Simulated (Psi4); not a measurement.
**CH3Br (bromomethane): BLYP/cc-pVTZ**

What is the vertical singlet–triplet gap of CH3Br (bromomethane) at BLYP/cc-pVTZ? Input form: an ASE script.

The calculation is run with Psi4 1.11.

2 further runs of the same task are left out: 2 set aside as unsound or not needed.

**Experimental background.**

From NIST CCCBDB, for the gas: dipole moment 1.81 D.

How close the calculation comes is told below.

## Step 1: The structure to begin with

The species is CH3Br (5 atoms), meant as a singlet with charge 0. SMILES: `CBr`. The shape is that of a PBE0-D4/def2-TZVP optimisation.

Bond lengths: C1–Br2 1.933 Å, C1–H3 1.086 Å, C1–H4 1.086 Å, C1–H5 1.086 Å. Angles: Br2–C1–H3 108.0°, Br2–C1–H4 108.0°, Br2–C1–H5 108.0°, H3–C1–H4 110.9°, H3–C1–H5 110.9°, H4–C1–H5 110.9°.

## Step 2: The energy at BLYP/cc-pVTZ

Contents of run_ase.py:

```python
import numpy as np
from ase.calculators.psi4 import Psi4
from ase import Atoms

mol = Atoms(['C', 'Br', 'H', 'H', 'H'], positions=[
    [-0.106300, 0.123600, 0.088400],
    [1.001100, -1.164400, -0.833200],
    [0.516500, 0.973700, 0.351300],
    [-0.506300, -0.354100, 0.978000],
    [-0.905000, 0.421200, -0.584500],
])
calc = Psi4(atoms=mol, method='blyp', basis='cc-pVTZ', memory='1600MB', num_threads=1, charge=0, multiplicity=1, label='psi4-calc')
calc.psi4.set_options({'puream': True, 'e_convergence': 1e-09, 'd_convergence': 1e-08, 'scf_type': 'pk', 'dft_radial_points': 99, 'dft_spherical_points': 590})
mol.calc = calc

print(f'energy: {mol.get_potential_energy():.6f} eV')
```

Run with:

```bash
python run_ase.py
```

psi4-calc.dat, shortened:

```text
[...]
  Running in c1 symmetry.
[...]
  Nuclear repulsion =   89.459743213779106
[...]
  Multiplicity = 1
[...]
  Nalpha       = 22
  Nbeta        = 22
[...]
    Number of basis functions: 115
[...]
   @RKS iter   1: -2613.63001655237304   -1.18246e+00   1.18843e-02 DIIS/ADIIS
[...]
   @RKS iter  11: -2614.12751523992847   -9.09495e-13   1.20367e-09 DIIS
[...]
    Orbital Energies [Eh]
    ---------------------
    Doubly Occupied:
       1A   -481.137044     2A    -61.832198     3A    -55.758156
       4A    -55.753938     5A    -55.753938     6A     -9.958612
       7A     -8.393294     8A     -6.274996     9A     -6.262052
      10A     -6.262052    11A     -2.482012    12A     -2.478647
      13A     -2.478647    14A     -2.469096    15A     -2.469096
      16A     -0.734160    17A     -0.604598    18A     -0.396325
      19A     -0.396302    20A     -0.348392    21A     -0.237951
      22A     -0.237948
[...]
  @RKS Final Energy: -2614.12751523992847
   => Energetics <=
    Nuclear Repulsion Energy =             89.4597432137791060
    One-Electron Energy =               -3812.9425392174730405
    Two-Electron Energy =                1207.1792759114359797
    DFT Exchange-Correlation Energy =     -97.8239951476702316
    Empirical Dispersion Energy =           0.0000000000000000
    VV10 Nonlocal Energy =                  0.0000000000000000
    Total Energy =                      -2614.1275152399284707
[...]
 Multipole Moments:
 ------------------------------------------------------------------------------------
     Multipole            Electronic (a.u.)      Nuclear  (a.u.)        Total (a.u.)
 ------------------------------------------------------------------------------------
 L = 1.  Multiply by 2.5417464519 to convert [e a0] to [Debye]
 Dipole X            :          4.2750913           -4.6833051           -0.4082138
 Dipole Y            :         -4.9724759            5.4472597            0.4747837
 Dipole Z            :         -3.5581340            3.8978624            0.3397284
 Magnitude           :                                                    0.7123717
[...]
```

Standard output:

```text
energy: -71134.032934 eV
```

Wall time 97 s (1 thread of Intel Xeon Platinum 8259CL at 2.50GHz (Skylake/Cascade Lake), shared host); peak memory 1.5 GiB.

## Step 3: The triplet

Contents of run.py:

```python
import numpy as np
from ase.calculators.psi4 import Psi4
from ase import Atoms

a = Atoms(['C', 'Br', 'H', 'H', 'H'], positions=[
    [-0.106300, 0.123600, 0.088400],
    [1.001100, -1.164400, -0.833200],
    [0.516500, 0.973700, 0.351300],
    [-0.506300, -0.354100, 0.978000],
    [-0.905000, 0.421200, -0.584500],
])
calc = Psi4(atoms=a, method='blyp', basis='cc-pVTZ', memory='1600MB', num_threads=1, charge=0, multiplicity=3, label='calc', reference='uks')
calc.psi4.set_options({'puream': True, 'e_convergence': 1e-09, 'd_convergence': 1e-08, 'scf_type': 'pk', 'dft_radial_points': 99, 'dft_spherical_points': 590, 'maxiter': 100})
a.calc = calc

print(f'energy: {a.get_potential_energy():.6f} eV')
```

Run with:

```bash
python run.py
```

calc.dat, shortened:

```text
[...]
  Running in c1 symmetry.
[...]
  Nuclear repulsion =   89.459743213779106
[...]
  Multiplicity = 3
[...]
  Nalpha       = 23
  Nbeta        = 21
[...]
    Number of basis functions: 115
[...]
   @UKS iter   1: -2613.29777566471967   -8.50222e-01   1.25103e-02 ADIIS/DIIS
[...]
   @UKS iter  34: -2613.92113692392968   -2.27374e-12   2.55283e-09 DIIS
[...]
   @S^2 Observed:                2.002391740E+00
[...]
    Orbital Energies [Eh]
    ---------------------
    Alpha Occupied:
       1A   -481.195654     2A    -61.888545     3A    -55.816047
       4A    -55.811755     5A    -55.809312     6A     -9.902383
       7A     -8.450907     8A     -6.334157     9A     -6.322851
      10A     -6.315598    11A     -2.541761    12A     -2.539907
      13A     -2.534642    14A     -2.526042    15A     -2.525575
      16A     -0.773039    17A     -0.612851    18A     -0.400872
      19A     -0.384757    20A     -0.364430    21A     -0.311265
      22A     -0.276033    23A     -0.052700
    Alpha Virtual:
      24A      0.027322    25A      0.072903    26A      0.078091
[...]
  @UKS Final Energy: -2613.92113692392968
   => Energetics <=
    Nuclear Repulsion Energy =             89.4597432137791060
    One-Electron Energy =               -3811.1455754217336107
    Two-Electron Energy =                1205.5877468573028182
    DFT Exchange-Correlation Energy =     -97.8230515732779082
    Empirical Dispersion Energy =           0.0000000000000000
    VV10 Nonlocal Energy =                  0.0000000000000000
    Total Energy =                      -2613.9211369239296801
[...]
 Multipole Moments:
 ------------------------------------------------------------------------------------
     Multipole            Electronic (a.u.)      Nuclear  (a.u.)        Total (a.u.)
 ------------------------------------------------------------------------------------
 L = 1.  Multiply by 2.5417464519 to convert [e a0] to [Debye]
 Dipole X            :          4.6085212           -4.6833051           -0.0747840
 Dipole Y            :         -5.3449864            5.4472597            0.1022732
 Dipole Z            :         -3.8030713            3.8978624            0.0947911
 Magnitude           :                                                    0.1582334
[...]
```

The script printed:

```text
energy: -71128.417094 eV
```

It took 3.6 min on 1 thread of Intel Xeon Platinum 8259CL at 2.50GHz (Skylake/Cascade Lake), shared host; peak memory 1.5 GiB.

## Step 4: Results

At BLYP/cc-pVTZ:

| quantity | value |
| --- | --- |
| singlet: total energy | -2614.12752 Eh |
| singlet: dipole moment | 1.81 D |
| singlet: HOMO energy | -6.47 eV |
| singlet: LUMO energy | -0.93 eV |
| singlet: HOMO–LUMO gap | 5.55 eV |
| triplet: total energy | -2613.92114 Eh |
| triplet: dipole moment | 0.40 D |
| triplet: HOMO energy (highest over α and β) | -1.43 eV |
| triplet: ⟨S²⟩ | 2.002 |
| vertical energy of the triplet above the singlet | 5.616 eV |

**Reading.** At this shape the triplet lies 5.62 eV (130 kcal/mol) above the singlet. At BLYP/cc-pVTZ: The measured dipole moment is 1.81 D (NIST CCCBDB); the computed value is within 0.01 D.
